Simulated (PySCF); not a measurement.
# UPBE0/STO-6G run of CaBr (SMILES [Ca][Br])

What is the vertical doublet–quartet gap of CaBr at UPBE0/STO-6G? The job is set up through a Python script.

The results are computed with PySCF 2.14.0.

4 further runs of the same task are left out: 4 set aside as unsound or not needed.

**1. The structure to begin with**

The species is CaBr (2 atoms), meant as a doublet with charge 0. SMILES: `[Ca][Br]`. The coordinates come from a PBE0-D4/def2-TZVP relaxation.

Bond lengths: Ca1–Br2 2.596 Å.

**2. The energy at UPBE0/STO-6G**

run.py

```python
from pyscf import gto, dft

mol = gto.M(
    atom='Ca 0.000000 -0.000000 0.018570; Br -0.000000 0.000000 2.614140',
    spin=1,
    max_memory=1860,
    basis='sto-6g',
    verbose=3,
)

calc0 = dft.UKS(mol)
calc0.xc = 'pbe0'
calc0.grids.level = 5
calc0.conv_tol = 1e-10
calc0.kernel()
if not calc0.converged:
    calc0 = calc0.newton().run(calc0.mo_coeff, calc0.mo_occ)

energy = calc0.e_tot
print('Final energy', energy)
```

Started as:

```bash
OMP_NUM_THREADS=1 python run.py
```

Output:

```text
WARN: HOMO -0.198702230485324 >= LUMO -0.198702230485322

converged SCF energy = -3236.01046547794  <S^2> = 0.75206701  2S+1 = 2.0020659
Final energy -3236.0104654779448
```

It took 5.1 s on 1 thread of Arm Neoverse V1, shared host; peak memory 0.22 GiB.

**3. The quartet, same level**

input.xyz

```xyz
2
BrCa
Ca     0.000000     0.000000     0.018570
Br     0.000000     0.000000     2.614140
```

calc.py

```python
from pyscf import gto, dft

system = gto.M(
    atom='input.xyz',
    basis='sto-6g',
    spin=3,
    max_memory=1860,
    charge=0,
    verbose=4,
)

mf = dft.UKS(system, xc='pbe0')
mf.conv_tol = 1e-10
mf.grids.level = 5
mf.kernel()
if not mf.converged:
    mf = mf.newton().run(mf.mo_coeff, mf.mo_occ)

e_tot = mf.e_tot
print('Final energy', e_tot)
```

Started as:

```bash
OMP_NUM_THREADS=1 python calc.py
```

Output:

```text
PySCF version 2.14.0

[INPUT] num. atoms = 2
[INPUT] num. electrons = 55
[INPUT] charge = 0
[INPUT] spin (= nelec alpha-beta = 2S) = 3
[INPUT] symmetry False subgroup None
[INPUT] Mole.unit = angstrom
[INPUT] Symbol           X                Y                Z      unit          X                Y                Z       unit  Magmom
[INPUT]  1 Ca     0.000000000000   0.000000000000   0.018570000000 AA    0.000000000000   0.000000000000   0.035092214133 Bohr   0.0
[INPUT]  2 Br     0.000000000000   0.000000000000   2.614140000000 AA    0.000000000000   0.000000000000   4.940008651271 Bohr   0.0

nuclear repulsion = 142.713950170483
number of shells = 15
number of NR pGTOs = 186
number of NR cGTOs = 31
basis = sto-6g
ecp = {}

******** <class 'pyscf.dft.uks.UKS'> ********
method = UKS
initial guess = minao
damping factor = 0
level_shift factor = 0
DIIS = <class 'pyscf.scf.diis.CDIIS'>
diis_start_cycle = 1
diis_space = 8
diis_damp = 0
SCF conv_tol = 1e-10
SCF conv_tol_grad = None
SCF max_cycles = 50
direct_scf = True
direct_scf_tol = 1e-13
number electrons alpha = 29  beta = 26
XC library pyscf.dft.libxc version 7.0.0
    S. Lehtola, C. Steigemann, M. J.T. Oliveira, and M. A.L. Marques.,  SoftwareX 7, 1–5 (2018)
XC functionals = pbe0
radial grids:
    Treutler-Ahlrichs [JCP 102, 346 (1995); DOI:10.1063/1.469408] (M4) radial grids

becke partition: Becke, JCP 88, 2547 (1988); DOI:10.1063/1.454033
pruning grids: <function nwchem_prune>
grids dens level: 5
symmetrized grids: False
atomic radii adjust function: <function treutler_atomic_radii_adjust>
small_rho_cutoff = 0
Set gradient conv threshold to 1e-05
tot grids = 89472
init E= -3232.82157152489

[... the frontier-level lines of each cycle are left out ...]



cycle= 1 E= -3235.79255083123  delta_E= -2.97  |g|= 0.0905  |ddm|= 2.28


cycle= 2 E= -3235.80032087808  delta_E= -0.00777  |g|= 0.00581  |ddm|= 0.363


cycle= 3 E= -3235.80038149411  delta_E= -6.06e-05  |g|= 0.000673  |ddm|= 0.0236


cycle= 4 E= -3235.80038226046  delta_E= -7.66e-07  |g|= 0.000107  |ddm|= 0.00376


cycle= 5 E= -3235.800382275  delta_E= -1.45e-08  |g|= 6.1e-06  |ddm|= 0.000384


cycle= 6 E= -3235.80038227524  delta_E= -2.34e-10  |g|= 2.44e-06  |ddm|= 7.22e-05


cycle= 7 E= -3235.8003822754  delta_E= -1.57e-10  |g|= 2.13e-06  |ddm|= 7.11e-05


cycle= 8 E= -3235.80038227592  delta_E= -5.25e-10  |g|= 4.95e-07  |ddm|= 0.000401


cycle= 9 E= -3235.80038227595  delta_E= -2.5e-11  |g|= 7.33e-08  |ddm|= 0.000112


Extra cycle  E= -3235.80038227594  delta_E= 4.09e-12  |g|= 7.29e-08  |ddm|= 1.72e-06
converged SCF energy = -3235.80038227594  <S^2> = 3.7501793  2S+1 = 4.0000896
Final energy -3235.8003822759415
```

Run time: 5.4 s. Hardware: 1 thread of Arm Neoverse V1, shared host; peak memory 0.22 GiB.

**4. Summary of results**

Level: UPBE0/STO-6G.

```
                                        quantity           value
                           doublet: total energy  -3236.01047 Eh
                          doublet: dipole moment          3.34 D
     doublet: HOMO energy (highest over α and β)        -2.98 eV
      doublet: LUMO energy (lowest over α and β)        -0.39 eV
                                   doublet: ⟨S²⟩           0.752
                           quartet: total energy  -3235.80038 Eh
                          quartet: dipole moment          3.51 D
     quartet: HOMO energy (highest over α and β)         0.73 eV
                                   quartet: ⟨S²⟩           3.750
vertical energy of the quartet above the doublet        5.717 eV
```

In words: At this shape the quartet lies 5.72 eV (132 kcal/mol) above the doublet. In a minimal basis such a difference can be off by several eV, whatever the method.
